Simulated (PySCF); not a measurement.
# PhOCH2F: NMR shifts and electronic excitations in gas and solvents

Aim: compute the NMR shifts and electronic excitations of PhOCH2F (`FCOc1ccccc1`), and see what a dielectric continuum does where one was used.

The runs use PySCF 2.14.0, with density-fitted response routines of our own; the level of theory stands in each step. All values are computed, except where a source is named. Atoms count from 0, in the outputs and in this text.

**Experimental background.**

From G. Saielli, R. Bini, A. Bagno, Computational 19F NMR. 2. Organic compounds, RSC Adv. 2014, ESI (exp. from Berger-Braun-Kalinowski 1994 and Everett 1995): ¹⁹F shift of F0 against CFCl3 (phase not stated) -148.7 ppm.

The results are compared with them further down.

### 1 The starting structure

16 atoms, charge 0, multiplicity 1; geometry from: GFN2-xTB.

Bonds of the start (Å): F0–C1 1.38, C1–O2 1.37, O2–C3 1.38, C3–C4 1.39, C4–C5 1.39, C5–C6 1.38, C6–C7 1.39, C7–C8 1.38, C8–C3 1.39, C1–H9 1.10, C1–H10 1.10, C4–H11 1.08, C5–H12 1.08, C6–H13 1.08, C7–H14 1.08, C8–H15 1.08.

### 2 Relaxing the molecule at PBE0-D3(BJ)/def2-SVP

What the job is given:

```
{"job": {"xc": "PBE0", "basis": "def2-SVP", "d3": "d3bj", "grid": 1, "kind": "geom"}, "charge": 0, "multiplicity": 1}
F      2.988436    -0.756940     0.655648
C      2.629044    -0.085206    -0.490749
O      1.651477     0.839294    -0.260029
C      0.352495     0.411730    -0.044512
C     -0.007907    -0.903508     0.207266
C     -1.344346    -1.216405     0.401715
C     -2.315151    -0.233924     0.350687
C     -1.946697     1.081340     0.114131
C     -0.619931     1.406506    -0.084284
H      2.336191    -0.858793    -1.218893
H      3.518655     0.460362    -0.826007
H      0.733464    -1.684364     0.274990
H     -1.621037    -2.241397     0.598498
H     -3.353420    -0.488756     0.500081
H     -2.697816     1.856067     0.079914
H     -0.311057     2.422939    -0.269869
```

Log:

```text
step   0  E = -445.20375716  max force = 0.014028
step   1  E = -445.20553524  max force = 0.005194
step   2  E = -445.20547303  max force = 0.002753
step   3  E = -445.20559817  max force = 0.001785
step   4  E = -445.20560762  max force = 0.000915
step   5  E = -445.20561094  max force = 0.000705
step   6  E = -445.20560884  max force = 0.000599
step   7  E = -445.20561331  max force = 0.000281
optimisation converged
```

Run time: 3 min. Hardware: 1 thread, shared host.

Relaxation path: (the energy doesn't fall at every step)

```csv
step,energy from step 0 (eV),largest force component (eV/Å)
0,0.0000,0.7213
1,-0.0484,0.2671
2,-0.0467,0.1416
3,-0.0501,0.0918
4,-0.0504,0.0471
5,-0.0504,0.0363
6,-0.0504,0.0308
7,-0.0505,0.0144
```

Close pairs (by a distance rule), those that changed most:

```
  bond  before (Å)  after (Å)  change (Å)
 O2–C3       1.384      1.366      -0.018
C8–H15       1.078      1.092      +0.013
C7–H14       1.080      1.093      +0.013
C5–H12       1.080      1.093      +0.013
C6–H13       1.079      1.092      +0.012
C4–H11       1.079      1.090      +0.011
 C3–C4       1.387      1.397      +0.010
 C5–C6       1.382      1.392      +0.010
```

The next job starts from the end point, and lists it.

```
                         at the end point                value
  point group (found at 0.08 Å tolerance)                   C1
rotational constants (GHz, main isotopes)  4.108, 1.070, 0.874
                        dipole moment (D)                 1.46
```

### 3 NMR shieldings: PBE0/pcSseg-1 in chloroform

What the job is given:

```
{"job": {"kind": "nmr", "xc": "PBE0", "basis": "pcSseg-1", "solvent": "chloroform", "pop": true}, "charge": 0, "multiplicity": 1}
F      2.629900    -0.958796     0.521455
C      2.221483    -0.150866    -0.502492
O      1.320485     0.792379    -0.078632
C      0.025831     0.417244     0.145194
C     -0.360809    -0.901983     0.394470
C     -1.710817    -1.187704     0.601184
C     -2.667053    -0.176106     0.578321
C     -2.265286     1.140627     0.346105
C     -0.925373     1.440193     0.127351
H      1.786205    -0.797192    -1.287045
H      3.098347     0.397887    -0.877071
H      0.387100    -1.692574     0.461479
H     -2.010743    -2.220046     0.796770
H     -3.720285    -0.409387     0.747499
H     -3.005062     1.944620     0.329730
H     -0.589928     2.461131    -0.064107
```

With the program's defaults for keys left out, this is: GIAO PBE0/pcSseg-1 NMR shielding, non-relativistic, IEF-PCM chloroform.

Log:

```text
coarse grid: 14120 points
cycle   1  E = -445.3211080483  dE =  1.538e+00  |g| = 6.712e-01  |ddm| = 3.830e+00
cycle   2  E = -445.2778869541  dE =  4.322e-02  |g| = 8.615e-01  |ddm| = 1.038e+00
cycle   3  E = -445.4029063928  dE = -1.250e-01  |g| = 6.772e-02  |ddm| = 5.582e-01
cycle   4  E = -445.4036461526  dE = -7.398e-04  |g| = 3.465e-02  |ddm| = 7.879e-02
cycle   5  E = -445.4039376285  dE = -2.915e-04  |g| = 8.682e-03  |ddm| = 3.615e-02
cycle   6  E = -445.4039540445  dE = -1.642e-05  |g| = 3.335e-03  |ddm| = 9.605e-03
cycle   7  E = -445.4039567599  dE = -2.715e-06  |g| = 4.850e-04  |ddm| = 2.977e-03
final grid: 138872 points
cycle   8  E = -445.4751116102  dE = -4.381e-05  |g| = 1.093e-02  |ddm| = 4.846e-02
cycle   9  E = -445.4750911514  dE =  2.046e-05  |g| = 1.548e-02  |ddm| = 1.834e-02
cycle  10  E = -445.4751351372  dE = -4.399e-05  |g| = 1.484e-03  |ddm| = 1.102e-02
cycle  11  E = -445.4751356109  dE = -4.736e-07  |g| = 2.982e-04  |ddm| = 1.461e-03
cycle  12  E = -445.4751356236  dE = -1.274e-08  |g| = 1.336e-04  |ddm| = 3.029e-04
cycle  13  E = -445.4751356268  dE = -3.115e-09  |g| = 2.609e-05  |ddm| = 1.056e-04
cycle  14  E = -445.4751356269  dE = -1.349e-10  |g| = 1.126e-05  |ddm| = 3.077e-05
converged SCF energy = -445.4751356269

GIAO shielding tensors (ppm)
atom      isotropic    diamagn.    paramagn.     s11        s22        s33       span
  0 F      349.456     475.512    -126.056    250.050    346.255    452.064    202.014
  1 C       81.452     241.569    -160.118     59.304     76.744    108.307     49.004
  2 O      177.158     399.309    -222.150    134.152    137.455    259.867    125.715
  3 C       20.786     254.769    -233.983    -68.573     16.609    114.322    182.895
  4 C       65.703     256.668    -190.966    -23.518     47.565    173.061    196.579
  5 C       48.512     253.312    -204.800    -61.807     32.297    175.045    236.851
  6 C       56.317     253.967    -197.650    -52.061     43.070    177.942    230.003
  7 C       48.834     253.297    -204.463    -60.394     32.142    174.754    235.148
  8 C       61.266     252.448    -191.183    -28.808     47.795    164.811    193.619
  9 H       25.706      29.449      -3.743     22.726     25.690     28.703      5.977
 10 H       25.347      26.786      -1.439     20.275     25.714     30.051      9.776
 11 H       23.892      32.364      -8.472     18.707     23.898     29.072     10.365
 12 H       23.637      29.742      -6.105     20.093     24.134     26.684      6.591
 13 H       23.916      28.777      -4.861     20.636     24.830     26.283      5.646
 14 H       23.634      28.802      -5.167     20.179     24.436     26.288      6.108
 15 H       23.939      30.872      -6.933     20.038     24.048     27.730      7.692
```

Run time: 70 s. Hardware: 1 thread, shared host.

The references, computed at this level on geometries of the same kind, shield at (ppm): ¹H TMS 31.25, ¹³C TMS 185.2, ¹⁹F CFCl3 179.6, ¹⁷O H2O 341.0. Their shielding less the atom's gives the shift. The references are single molecules in the same continuum, so shifts against H2O, NH3, PH3, H3PO4 or CFCl3 are not on the usual liquid scales and can be off by tens of ppm. Atoms listed in one row are averaged.

```
   atoms                               environment  σ (ppm)  δ (ppm)  measured
      C3            aromatic carbon bearing oxygen     20.8    164.4         –
  C5, C7                               aromatic CH     48.7    136.5         –
      C6                               aromatic CH     56.3    128.8         –
  C4, C8                               aromatic CH     63.5    121.7         –
      C1                 sp3 CH2 bonded to F and O     81.5    103.7         –
H12, H14                hydrogen on an aromatic CH    23.64     7.61         –
H11, H15                hydrogen on an aromatic CH    23.92     7.33         –
     H13                hydrogen on an aromatic CH    23.92     7.33         –
 H9, H10  hydrogen on an sp3 CH2 bonded to F and O    25.53     5.72         –
      F0                 fluorine on an sp3 carbon    349.5   -169.8    -148.7
      O2                              ether oxygen    177.2    163.8         –
```

Sources of the measured values: G. Saielli, R. Bini, A. Bagno, Computational 19F NMR. 2. Organic compounds, RSC Adv. 2014, ESI (exp. from Berger-Braun-Kalinowski 1994 and Everett 1995), against CFCl3.

The run also stored atomic charges by several schemes (e):

```
 atoms  Mulliken    IAO  Hirshfeld  ESP fit
    F0     -0.34  -0.33      -0.12    -0.26
    C1      0.35   0.22       0.10     0.28
    O2     -0.49  -0.34      -0.12    -0.39
    C3      0.17   0.19       0.07     0.44
C4, C8     -0.12  -0.20      -0.07    -0.31
C5, C7     -0.09  -0.15      -0.05    -0.11
    C6     -0.10  -0.17      -0.06    -0.24
```

Mayer bond orders: F0–C1 0.89, C1–O2 0.99, O2–C3 0.94, C3–C4 1.39, C4–C5 1.42, C5–C6 1.44, C6–C7 1.41, C7–C8 1.46, C8–C3 1.40.

Ring of atoms C3, C4, C5, C6, C7, C8: NICS(0) -9.6, NICS(1) -11.3, NICS(1)zz -27.9 ppm (means of both faces).

### 4 NMR shieldings: WP04/pcSseg-1 in chloroform

The job, as its differences from that of step 3:

```diff
@@ -1,2 +1,2 @@
-{"job": {"kind": "nmr", "xc": "PBE0", "basis": "pcSseg-1", "solvent": "chloroform", "pop": true}, "charge": 0, "multiplicity": 1}
+{"job": {"kind": "nmr", "xc": "WP04", "basis": "pcSseg-1", "solvent": "chloroform", "pop": false}, "charge": 0, "multiplicity": 1}
 F      2.629900    -0.958796     0.521455
```

With the program's defaults for keys left out, this is: GIAO WP04/pcSseg-1 NMR shielding, non-relativistic, IEF-PCM chloroform.

Log:

```text
coarse grid: 14120 points
cycle   1  E = -455.4897434766  dE =  1.369e+00  |g| = 1.076e+00  |ddm| = 3.940e+00
cycle   2  E = -455.2969846604  dE =  1.928e-01  |g| = 1.523e+00  |ddm| = 1.763e+00
cycle   3  E = -455.6828498857  dE = -3.859e-01  |g| = 1.558e-01  |ddm| = 1.076e+00
cycle   4  E = -455.6874874816  dE = -4.638e-03  |g| = 5.523e-02  |ddm| = 1.527e-01
cycle   5  E = -455.6881353629  dE = -6.479e-04  |g| = 2.108e-02  |ddm| = 5.757e-02
cycle   6  E = -455.6882338995  dE = -9.854e-05  |g| = 5.350e-03  |ddm| = 1.954e-02
cycle   7  E = -455.6882401266  dE = -6.227e-06  |g| = 1.490e-03  |ddm| = 4.832e-03
final grid: 138872 points
cycle   8  E = -455.7916389617  dE = -7.596e-05  |g| = 1.045e-02  |ddm| = 6.789e-02
cycle   9  E = -455.7916094370  dE =  2.952e-05  |g| = 1.624e-02  |ddm| = 1.902e-02
cycle  10  E = -455.7916613536  dE = -5.192e-05  |g| = 2.024e-03  |ddm| = 1.192e-02
cycle  11  E = -455.7916622744  dE = -9.208e-07  |g| = 4.190e-04  |ddm| = 2.002e-03
cycle  12  E = -455.7916622989  dE = -2.447e-08  |g| = 2.106e-04  |ddm| = 4.350e-04
cycle  13  E = -455.7916623080  dE = -9.088e-09  |g| = 4.339e-05  |ddm| = 1.776e-04
cycle  14  E = -455.7916623083  dE = -3.637e-10  |g| = 2.283e-05  |ddm| = 4.965e-05
converged SCF energy = -455.7916623083

GIAO shielding tensors (ppm)
atom      isotropic    diamagn.    paramagn.     s11        s22        s33       span
  0 F      345.941     478.473    -132.532    248.352    354.738    434.733    186.381
  1 C       67.211     242.117    -174.906     43.787     63.228     94.619     50.832
  2 O      167.828     401.644    -233.816    124.948    136.512    242.023    117.074
  3 C        7.962     256.208    -248.246    -79.933      4.358     99.461    179.394
  4 C       52.849     258.047    -205.198    -36.731     35.337    159.941    196.673
  5 C       37.173     254.350    -217.177    -73.148     22.873    161.795    234.943
  6 C       44.097     254.114    -210.017    -64.231     31.806    164.717    228.948
  7 C       37.605     253.763    -216.158    -71.457     22.621    161.652    233.109
  8 C       49.238     253.932    -204.695    -40.966     35.601    153.077    194.043
  9 H       26.053      30.276      -4.223     23.131     25.982     29.045      5.915
 10 H       25.787      26.742      -0.955     20.989     26.217     30.155      9.166
 11 H       24.454      33.771      -9.318     19.460     24.160     29.740     10.281
 12 H       24.283      30.241      -5.958     20.889     24.538     27.422      6.533
 13 H       24.512      28.710      -4.198     21.339     25.133     27.063      5.724
 14 H       24.284      28.913      -4.629     20.973     24.830     27.048      6.075
 15 H       24.552      31.680      -7.128     20.761     24.428     28.466      7.705
```

Run time: 62 s. Hardware: 1 thread, shared host.

This run: δ C3 165.2, C5 135.7, C6 129.0, C4 122.1, H12 7.26, H11 7.05 ppm (means over like atoms).

(Continued in part 2 of 2.)
